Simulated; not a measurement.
# La2O3: H on a O site

What does H on a O site do to the electrons of La2O3? The defect is relaxed in a supercell and its densities are compared with the perfect crystal's.

Computed with an electronic-structure code (DFT PBE, scalar-relativistic, plane waves, PAW, unless a step's input says otherwise).

**1. The starting structure**

The structure is trigonal, space group P-3m1 (No. 164). The conventional cell has a = 3.931 Å, b = 3.931 Å, c = 6.112 Å, α = 90.00°, β = 90.00°, γ = 120.00°. La (site symmetry 3m) is surrounded by 7 O at 2.36 to 2.72 Å. O (site symmetry 3m) has 4 La at 2.36 to 2.44 Å as nearest neighbours. O (site symmetry -3m) has 6 La at 2.72 Å as nearest neighbours.

Structure file:

```
CELL_PARAMETERS angstrom
-5.89617 3.40415 6.11195
5.89617 -3.40415 6.11195
5.89617 10.21246 -6.11195
ATOMIC_POSITIONS crystal
La 0.37688 0.54355 0.16667
La 0.87688 0.04355 0.16667
La 0.71022 0.37688 0.33333
La 0.21022 0.87688 0.33333
La 0.04355 0.21022 0.50000
La 0.54355 0.71022 0.50000
La 0.37688 0.04355 0.66667
La 0.87688 0.54355 0.66667
La 0.71022 0.87688 0.83333
La 0.21022 0.37688 0.83333
La 0.04355 0.71022 0.00000
La 0.54355 0.21022 0.00000
La 0.28978 0.12312 0.16667
La 0.78978 0.62312 0.16667
La 0.62312 0.95645 0.33333
La 0.12312 0.45645 0.33333
La 0.95645 0.78978 0.50000
La 0.45645 0.28979 0.50000
La 0.28978 0.62312 0.66667
La 0.78978 0.12312 0.66667
La 0.62312 0.45645 0.83333
La 0.12312 0.95645 0.83333
La 0.95645 0.28979 0.00000
La 0.45645 0.78978 0.00000
O 0.17705 0.34372 0.16667
O 0.67705 0.84372 0.16667
O 0.51039 0.17705 0.33333
O 0.01039 0.67705 0.33333
O 0.84372 0.01039 0.50000
O 0.34372 0.51039 0.50000
O 0.17705 0.84372 0.66667
O 0.67705 0.34372 0.66667
O 0.51039 0.67705 0.83333
O 0.01039 0.17705 0.83333
O 0.84372 0.51039 0.00000
O 0.34372 0.01039 0.00000
O 0.48961 0.32294 0.16667
O 0.98961 0.82295 0.16667
O 0.82295 0.15628 0.33333
O 0.32295 0.65628 0.33333
O 0.15628 0.98961 0.50000
O 0.65628 0.48961 0.50000
O 0.48961 0.82295 0.66667
O 0.98961 0.32294 0.66667
O 0.82295 0.65628 0.83333
O 0.32295 0.15628 0.83333
O 0.15628 0.48961 0.00000
O 0.65628 0.98961 0.00000
O 0.00000 0.00000 0.00000
O 0.50000 0.50000 0.00000
O 0.33333 0.83333 0.16667
O 0.83333 0.33333 0.16667
O 0.66667 0.66667 0.33333
O 0.16667 0.16667 0.33333
O 0.00000 0.50000 0.50000
O 0.50000 0.00000 0.50000
O 0.33333 0.33333 0.66667
O 0.83333 0.83333 0.66667
O 0.66667 0.16667 0.83333
O 0.16667 0.66667 0.83333
```

The runs take a perfect supercell of 60 atoms; the defect goes to fractional position (0.177, 0.344, 0.167).

**2. The perfect supercell**

input.yaml

```yaml
crystal:
  lattice:
    - [-5.896167, 3.404153, 6.111954]
    - [5.896167, -3.404153, 6.111954]
    - [5.896167, 10.21246, -6.111953]
  atoms:
    - { symbol: La, position: [0.376882, 0.543548, 0.166667] }
    - { symbol: La, position: [0.876882, 0.043548, 0.166667] }
    - { symbol: La, position: [0.710216, 0.376882, 0.333333] }
    - { symbol: La, position: [0.210216, 0.876882, 0.333333] }
    - { symbol: La, position: [0.043549, 0.210215, 0.5] }
    - { symbol: La, position: [0.543549, 0.710215, 0.5] }
    - { symbol: La, position: [0.376882, 0.043548, 0.666667] }
    - { symbol: La, position: [0.876882, 0.543548, 0.666667] }
    - { symbol: La, position: [0.710216, 0.876882, 0.833333] }
    - { symbol: La, position: [0.210216, 0.376882, 0.833333] }
    - { symbol: La, position: [0.043549, 0.710215, 0.0] }
    - { symbol: La, position: [0.543549, 0.210215, 0.0] }
    - { symbol: La, position: [0.289784, 0.123118, 0.166667] }
    - { symbol: La, position: [0.789784, 0.623118, 0.166667] }
    - { symbol: La, position: [0.623118, 0.956452, 0.333333] }
    - { symbol: La, position: [0.123118, 0.456452, 0.333333] }
    - { symbol: La, position: [0.956451, 0.789785, 0.5] }
    - { symbol: La, position: [0.456451, 0.289785, 0.5] }
    - { symbol: La, position: [0.289784, 0.623118, 0.666667] }
    - { symbol: La, position: [0.789784, 0.123118, 0.666667] }
    - { symbol: La, position: [0.623118, 0.456452, 0.833333] }
    - { symbol: La, position: [0.123118, 0.956452, 0.833333] }
    - { symbol: La, position: [0.956451, 0.289785, 0.0] }
    - { symbol: La, position: [0.456451, 0.789785, 0.0] }
    - { symbol: O, position: [0.177054, 0.343721, 0.166667] }
    - { symbol: O, position: [0.677054, 0.843721, 0.166667] }
    - { symbol: O, position: [0.510388, 0.177055, 0.333333] }
    - { symbol: O, position: [0.010388, 0.677055, 0.333333] }
    - { symbol: O, position: [0.843721, 0.010388, 0.5] }
    - { symbol: O, position: [0.343721, 0.510388, 0.5] }
    - { symbol: O, position: [0.177054, 0.843721, 0.666667] }
    - { symbol: O, position: [0.677054, 0.343721, 0.666667] }
    - { symbol: O, position: [0.510388, 0.677055, 0.833333] }
    - { symbol: O, position: [0.010388, 0.177055, 0.833333] }
    - { symbol: O, position: [0.843721, 0.510388, 0.0] }
    - { symbol: O, position: [0.343721, 0.010388, 0.0] }
    - { symbol: O, position: [0.489612, 0.322945, 0.166667] }
    - { symbol: O, position: [0.989612, 0.822945, 0.166667] }
    - { symbol: O, position: [0.822946, 0.156279, 0.333333] }
    - { symbol: O, position: [0.322946, 0.656279, 0.333333] }
    - { symbol: O, position: [0.156279, 0.989612, 0.5] }
    - { symbol: O, position: [0.656279, 0.489612, 0.5] }
    - { symbol: O, position: [0.489612, 0.822945, 0.666667] }
    - { symbol: O, position: [0.989612, 0.322945, 0.666667] }
    - { symbol: O, position: [0.822946, 0.656279, 0.833333] }
    - { symbol: O, position: [0.322946, 0.156279, 0.833333] }
    - { symbol: O, position: [0.156279, 0.489612, 0.0] }
    - { symbol: O, position: [0.656279, 0.989612, 0.0] }
    - { symbol: O, position: [0.0, 0.0, 0.0] }
    - { symbol: O, position: [0.5, 0.5, 0.0] }
    - { symbol: O, position: [0.333333, 0.833333, 0.166667] }
    - { symbol: O, position: [0.833333, 0.333333, 0.166667] }
    - { symbol: O, position: [0.666667, 0.666667, 0.333333] }
    - { symbol: O, position: [0.166667, 0.166667, 0.333333] }
    - { symbol: O, position: [0.0, 0.5, 0.5] }
    - { symbol: O, position: [0.5, 0.0, 0.5] }
    - { symbol: O, position: [0.333333, 0.333333, 0.666667] }
    - { symbol: O, position: [0.833333, 0.833333, 0.666667] }
    - { symbol: O, position: [0.666667, 0.166667, 0.833333] }
    - { symbol: O, position: [0.166667, 0.666667, 0.833333] }
basis:
  ecutwfc: 420
  fft_grid_basis: typed
kpoints:
  mp_grid: { grid: [2, 2, 2] }
hamiltonian:
  xc: pbe
  pseudopotentials: { kind: paw }
scf:
  occupations: { method: gaussian, width: 0.05 }
output:
  forces: true
  stress: false
  eigenvalues: true
  bader: false
  write_density: true
  volumetric_format: npy
```

Command:

```sh
> dft run input.yaml --threads 8 --pin off --max-ram 16384MiB --backend cpu --events-out ev --progress --plain --runs-dir out
```

Standard output, shortened:

```text
Warning: the atoms were moved onto the symmetric positions of the space group found under crystal.symmetry.tolerance 1.0e-5 (fractional; no operation is sought that the atoms, as they stand in a round, miss by more than twice it, and no atom is moved by as much as it), and the run uses [...]
Warning: RAYON_NUM_THREADS=8 ignored (pool sized by the plan → 8); use --threads N
[...]
Pseudopotentials: kind: paw
Pseudopotential: La, paw, valence charge 11, recommended cutoff 420 eV (normal), La.paw
Pseudopotential: O, paw, valence charge 6, recommended cutoff 420 eV (normal), O.paw
Functional definition: PBE
[...]
Crystal: 60 atoms, lattice volume = 981.407 Å³
Basis set: ecut = 420 eV, 19233 PW (Γ), exchange–correlation on 128×128×180 points (8 copies of the dense FFT grid, shifted against one another)
[...]
SCF iter   1: F=—  HF=-170544.702946 eV  |F-HF|=—  |Δ(HF+E_count)|=         —  Δρ=2.32e-3  dr2=5.45e-2  ethr=1.77e-3  ⟨swp⟩=6.8  Hψ=8149  notcnv=0
[...]
SCF iter   8: F=-170544.721494 eV  HF=-170544.721493 eV  |F-HF|=4.39e-8  |Δ(HF+E_count)|=   4.08e-7  Δρ=1.28e-6  dr2=2.43e-8  ethr=2.08e-11  ⟨swp⟩=12.3  Hψ=7766  notcnv=0
[...]
SCF converged after 8 iterations
Free energy (F): -170544.721494 eV
[...]
E sigma→0 (E₀):  -170544.721494 eV
Fermi energy:    11.633116 eV
[...]
--- Forces (eV/Å), atoms counted from 1 ---
  atom   1  La     0.00008435    -0.00004870     0.01625516
  atom   2  La     0.00008435    -0.00004870     0.01625516
  atom   3  La     0.00008435    -0.00004870     0.01625516
  atom   4  La     0.00008435    -0.00004870     0.01625516
  atom   5  La     0.00008435    -0.00004870     0.01625516
  atom   6  La     0.00008435    -0.00004870     0.01625516
  atom   7  La     0.00008435    -0.00004870     0.01625516
  atom   8  La     0.00008435    -0.00004870     0.01625516
[...]
--- Band table (eV; the first three rows and the last of 6) ---
[...]
```

It took 17 s on 8 threads of Intel Xeon Platinum 8175M at 2.50GHz (Skylake/Cascade Lake), shared host; peak memory 8.8 GiB.

**3. Relaxing the defect cell**


input.yaml: that of step 2 with these lines changed.

```diff
@@ -6,3 +6,3 @@
   atoms:
-    - { symbol: La, position: [0.376882, 0.543548, 0.166667] }
+    - { symbol: La, position: [0.3739203603, 0.5452086726, 0.1667632885], spin: 0.5 }
     - { symbol: La, position: [0.876882, 0.043548, 0.166667] }
@@ -18,6 +18,6 @@
     - { symbol: La, position: [0.543549, 0.210215, 0.0] }
-    - { symbol: La, position: [0.289784, 0.123118, 0.166667] }
+    - { symbol: La, position: [0.2916192231, 0.1183805592, 0.1667217099], spin: 0.5 }
     - { symbol: La, position: [0.789784, 0.623118, 0.166667] }
     - { symbol: La, position: [0.623118, 0.956452, 0.333333] }
-    - { symbol: La, position: [0.123118, 0.456452, 0.333333] }
+    - { symbol: La, position: [0.1147425084, 0.4452056671, 0.3261465568], spin: 0.5 }
     - { symbol: La, position: [0.956451, 0.789785, 0.5] }
@@ -28,5 +28,5 @@
     - { symbol: La, position: [0.123118, 0.956452, 0.833333] }
-    - { symbol: La, position: [0.956451, 0.289785, 0.0] }
+    - { symbol: La, position: [0.9528751796, 0.2923278568, 0.0024441399], spin: 0.5 }
     - { symbol: La, position: [0.456451, 0.789785, 0.0] }
-    - { symbol: O, position: [0.177054, 0.343721, 0.166667] }
+    - { symbol: H, position: [0.1750301012, 0.3446434897, 0.1657621568], spin: 0.5 }
     - { symbol: O, position: [0.677054, 0.843721, 0.166667] }
@@ -42,6 +42,6 @@
     - { symbol: O, position: [0.343721, 0.010388, 0.0] }
-    - { symbol: O, position: [0.489612, 0.322945, 0.166667] }
+    - { symbol: O, position: [0.4861865711, 0.3193578555, 0.1618270364] }
     - { symbol: O, position: [0.989612, 0.822945, 0.166667] }
     - { symbol: O, position: [0.822946, 0.156279, 0.333333] }
-    - { symbol: O, position: [0.322946, 0.656279, 0.333333] }
+    - { symbol: O, position: [0.3255294281, 0.6582285244, 0.3319610723] }
     - { symbol: O, position: [0.156279, 0.989612, 0.5] }
@@ -52,10 +52,10 @@
     - { symbol: O, position: [0.322946, 0.156279, 0.833333] }
-    - { symbol: O, position: [0.156279, 0.489612, 0.0] }
+    - { symbol: O, position: [0.1551076609, 0.4882573746, -0.0005102582] }
     - { symbol: O, position: [0.656279, 0.989612, 0.0] }
-    - { symbol: O, position: [0.0, 0.0, 0.0] }
+    - { symbol: O, position: [-0.008620017, -0.0036909726, -0.0039493288] }
     - { symbol: O, position: [0.5, 0.5, 0.0] }
     - { symbol: O, position: [0.333333, 0.833333, 0.166667] }
-    - { symbol: O, position: [0.833333, 0.333333, 0.166667] }
+    - { symbol: O, position: [0.8367508688, 0.3335971193, 0.1665435413] }
     - { symbol: O, position: [0.666667, 0.666667, 0.333333] }
-    - { symbol: O, position: [0.166667, 0.166667, 0.333333] }
+    - { symbol: O, position: [0.1722119195, 0.1649111581, 0.3357141528] }
     - { symbol: O, position: [0.0, 0.5, 0.5] }
@@ -66,2 +66,4 @@
     - { symbol: O, position: [0.166667, 0.666667, 0.833333] }
+magnetization:
+  spin_polarized: true
 basis:
@@ -79,5 +81,10 @@
   stress: false
-  eigenvalues: true
+  eigenvalues: false
   bader: false
-  write_density: true
+  write_density: false
   volumetric_format: npy
+  populations: true
+relax:
+  adjacent_minimum: "off"
+  max_steps: 30
+  f_tol: 0.05
```

Command:

```sh
> dft run input.yaml --threads 8 --pin off --max-ram 16384MiB --backend cpu --events-out ev --progress --plain --runs-dir out
```

Standard output:

```text
settings of this run that can trade accuracy for cost: output.eigenvalues: false. Do not mix this run's numbers with those of runs without the same settings; the input reference describes each key
Warning: RAYON_NUM_THREADS=8 ignored (pool sized by the plan → 8); use --threads N
La: projections on atomic orbitals take those of the free atom [Kr 4d10] 4f0 5s2 5p6 5d1 6s2, of charge +0.00 (hamiltonian.pseudopotentials.projection_atoms); the dataset's partial waves leave at most 1.9e-5 of an orbital's norm unspanned inside its sphere
Engine: dft, x86_64-unknown-linux-gnu
[... 2 set-up lines as earlier in the session ...]
Pseudopotential: H, paw, valence charge 1, recommended cutoff 420 eV (normal), H.paw
[... 2 set-up lines as earlier in the session ...]
  parameter kappa = 0.804
  parameter beta = 0.06672455060314922
  exchange = pbe_x(kappa = kappa, mu = beta*pi^2/3)
  correlation = pbe_c(beta = beta)
Crystal: 60 atoms, lattice volume = 981.407 Å³
Basis set: ecut = 420 eV, 19233 PW (Γ), exchange–correlation on 128×128×180 points (8 copies of the dense FFT grid, shifted against one another)
Bands: 299, of which v1, the nominal top of the filled ones, is band 238 counted from 1 (237 counted from 0)
Symmetry: 1 space group operations
Space group: P1 (ITA 1), of the structure as read, at distance tolerance 9.9e-5 Å
Magnetic group: BNS 1.1 (UNI 1), of the structure as read, at distance tolerance 9.9e-5 Å
k-points: 8
Non-local potential: La, projectors of the file, l = 0: 3, l = 1: 2, l = 2: 2, l = 3: 3
Non-local potential: H, projectors of the file, l = 0: 2, l = 1: 1
Non-local potential: O, projectors of the file, l = 0: 2, l = 1: 2, l = 2: 1
PAW form: soft (Blöchl's): semilocal exchange-correlation on the pseudo side does not see the compensation charge
PAW one-centre angular grid: La, 590 points (default); XC on 64 Gauss nodes
PAW one-centre angular grid: H, 110 points (default); XC on 64 Gauss nodes
PAW one-centre angular grid: O, 110 points (default); XC on 64 Gauss nodes
Initial density: superposition of atomic densities (chi_scale 0.1, normalization cell, long waves kept (reshape's long-wave potential 0.35 eV rms))
Starting moments: Σ|m| = 2.5 μB on 5 of 60 sites
Initial wavefunctions: pseudopotential atomic-orbital guess
Functional: x = pbe(κ = 0.804, μ = 0.2195149727645171), c = pbe(β = 0.06672455060314922)
SCF iter   1: F=—  HF=-169996.704647 eV  |F-HF|=—  |Δ(HF+E_count)|=         —  Δρ=3.34e-2 (↑3.23e-2 ↓3.34e-2)  dr2=4.83e1  dr2_m=1.40e-1  M=0.999 μB ∫|m|=1.253 μB  β_m=0.30  ethr=3.10e-3  ⟨swp⟩=5.0  Hψ=20543  notcnv=0
Mixer restart at iter 1: flushing history
preconditioner: auto → Resta (q_TF=auto, 2.417 Å⁻¹)  ε∞=5.7  [insulator: Δε(μ)=0.143 eV  Ē_g=11.289 eV  σ=0.050 eV  W_gap=0.96  n_scr=236 (ndim 8)  ℏωp=24.5 eV  f_vac=0.000  D(μ)=0.98/eV (n_scr^D=0)  ε∞_Penn≈5.7]
spin=Collinear: Resta preconditioning applied to the charge; magnetization (m = ρ↑ − ρ↓) channel mixes plain (no charge-response kernel on spin).
SCF iter   2: F=—  HF=-169990.820825 eV  |F-HF|=—  |Δ(HF+E_count)|=    5.88e0  Δρ=1.58e-2 (↑1.42e-2 ↓1.58e-2)  dr2=1.27e1  dr2_m=1.00e-1  M=1.000 μB ∫|m|=1.126 μB  β_m=0.38  ethr=3.10e-3  ⟨swp⟩=5.0  Hψ=9642  notcnv=0  defer=868
SCF iter   3: F=—  HF=-169989.892533 eV  |F-HF|=—  |Δ(HF+E_count)|=   9.28e-1  Δρ=9.74e-3 (↑8.94e-3 ↓9.74e-3)  dr2=5.03e0  dr2_m=3.73e-2  M=1.000 μB ∫|m|=1.079 μB  β_m=0.60  ethr=2.67e-3  ⟨swp⟩=4.8  Hψ=7368  notcnv=0  defer=886
SCF iter   4: F=—  HF=-169989.666691 eV  |F-HF|=—  |Δ(HF+E_count)|=   2.26e-1  Δρ=2.62e-3 (↑2.62e-3 ↓2.61e-3)  dr2=3.02e-1  dr2_m=1.89e-3  M=1.000 μB ∫|m|=1.048 μB  β_m=0.70  ethr=1.06e-3  ⟨swp⟩=8.3  Hψ=9269  notcnv=0  defer=881
SCF iter   5: F=—  HF=-169989.775156 eV  |F-HF|=—  |Δ(HF+E_count)|=   1.08e-1  Δρ=1.97e-3 (↑1.97e-3 ↓1.92e-3)  dr2=1.56e-1  dr2_m=6.31e-4  M=1.000 μB ∫|m|=1.050 μB  β_m=0.66  ethr=6.36e-5  ⟨swp⟩=4.1  Hψ=8595  notcnv=0  defer=873
[... 141 lines left out ...]
    - { symbol: O, position: [0.3439900315263027, 0.008837176893734644, 0.0001732922483398125] }
    - { symbol: O, position: [0.47656438475131657, 0.3227030479877684, 0.16659358539412136] }
    - { symbol: O, position: [0.987927768079487, 0.8260023324681811, 0.16645360454217925] }
    - { symbol: O, position: [0.8233436411378016, 0.15780397717424838, 0.33412403693301274] }
    - { symbol: O, position: [0.32605551983767633, 0.6486933921736275, 0.33513686577359564] }
    - { symbol: O, position: [0.15813468733103, 0.9922000062003665, 0.4985720456123087] }
    - { symbol: O, position: [0.6556019757660726, 0.48721873176411223, 0.4997073994471827] }
    - { symbol: O, position: [0.4899281143796497, 0.8241578140122179, 0.6672563756098051] }
    - { symbol: O, position: [0.9889868832351677, 0.3233105869028396, 0.665759665313407] }
    - { symbol: O, position: [0.8260677730102641, 0.6597446315832263, 0.8343029929410044] }
    - { symbol: O, position: [0.3223398786504027, 0.15385590258392454, 0.8330804345227507] }
    - { symbol: O, position: [0.15719332693038268, 0.4801529402014203, -0.0023890709442635216] }
    - { symbol: O, position: [0.6555118801984323, 0.9901401692685762, -0.001344455328019939] }
    - { symbol: O, position: [0.007689526912867997, 0.015040260850514837, 0.008161495716802723] }
    - { symbol: O, position: [0.4987488011041028, 0.4980222058802262, -0.000711540257353978] }
    - { symbol: O, position: [0.3327684753843607, 0.8327114064244481, 0.1664457591821979] }
    - { symbol: O, position: [0.8315514114893564, 0.3322185989520082, 0.16644326467639792] }
    - { symbol: O, position: [0.6661770563271245, 0.66538126732022, 0.3336952607173238] }
    - { symbol: O, position: [0.16601815450646923, 0.17348024618163416, 0.32463595707894133] }
    - { symbol: O, position: [-0.00047192610243636734, 0.5007935296979092, 0.4985458634560118] }
    - { symbol: O, position: [0.49984383670746163, -0.0038234975725960183, 0.4977166911371875] }
    - { symbol: O, position: [0.33271245778325953, 0.332422191064086, 0.6661944766024983] }
    - { symbol: O, position: [0.8329880670232608, 0.83267348916591, 0.6667070235532284] }
    - { symbol: O, position: [0.667592415599988, 0.16885490085755725, 0.8345605273021189] }
    - { symbol: O, position: [0.16860202513058778, 0.6651480571573396, 0.8350650460669684] }
--- Löwdin populations: 60 sites ---
  site symbol       q [e]    m [muB]
     0     La     10.1862     0.1234
     1     La     10.1270     0.0228
     2     La     10.1008     0.0165
     3     La     10.1275     0.0843
     4     La     10.1057     0.0068
     5     La     10.1156     0.0123
     6     La     10.1051     0.0022
     7     La     10.1049     0.0022
     8     La     10.1057     0.0069
     9     La     10.1158     0.0124
    10     La     10.1282     0.0840
    11     La     10.1005     0.0167
    12     La     10.1501     0.0308
    13     La     10.1384     0.1055
    14     La     10.1139     0.0089
    15     La     10.1936     0.1769
    16     La     10.1143     0.0090
    17     La     10.1015     0.0041
    18     La     10.1075     0.0021
    19     La     10.1077     0.0021
    20     La     10.1145     0.0090
    21     La     10.1014     0.0042
    22     La     10.1940     0.1771
    23     La     10.1145     0.0089
    24      H      1.1939    -0.0046
    25      O      6.5190     0.0013
    26      O      6.5055     0.0003
    27      O      6.4872     0.0064
    28      O      6.5050     0.0004
    29      O      6.5089     0.0019
    30      O      6.5105     0.0001
    31      O      6.5107     0.0001
    32      O      6.5050     0.0004
    33      O      6.5091     0.0020
    34      O      6.4871     0.0064
    35      O      6.5055     0.0003
    36      O      6.5192     0.0014
    37      O      6.4989     0.0079
    38      O      6.5117     0.0006
    39      O      6.4962     0.0135
    40      O      6.5198     0.0009
    41      O      6.5079     0.0010
    42      O      6.5095     0.0002
    43      O      6.5093     0.0002
    44      O      6.5198     0.0009
    45      O      6.5080     0.0010
    46      O      6.4960     0.0135
    47      O      6.5112     0.0006
    48      O      6.6755    -0.0015
    49      O      6.6747    -0.0005
    50      O      6.6573    -0.0029
    51      O      6.6672    -0.0055
    52      O      6.6748    -0.0005
    53      O      6.6754    -0.0014
    54      O      6.6726    -0.0001
    55      O      6.6802    -0.0004
    56      O      6.6759     0.0006
    57      O      6.6759     0.0006
    58      O      6.6725    -0.0001
    59      O      6.6802    -0.0004
  spilling = 0.002292 (of n_electrons = 475.000000)
settings of this run that can trade accuracy for cost: output.eigenvalues: false. Do not mix this run's numbers with those of runs without the same settings; the input reference describes each key
```

It took 8.6 min on 8 threads of Intel Xeon Platinum 8175M at 2.50GHz (Skylake/Cascade Lake), shared host; peak memory 12 GiB.

```
step  energy from step 1 (eV)  largest force component (eV/Å)
   1                    0.000                           1.033
   2                   -0.109                           0.756
   3                   -0.258                           0.175
   4                   -0.291                           0.227
   5                   -0.322                           0.193
   6                   -0.341                           0.068
   7                   -0.347                           0.054
   8                   -0.354                           0.036
```

(Continued in part 2 of 4.)
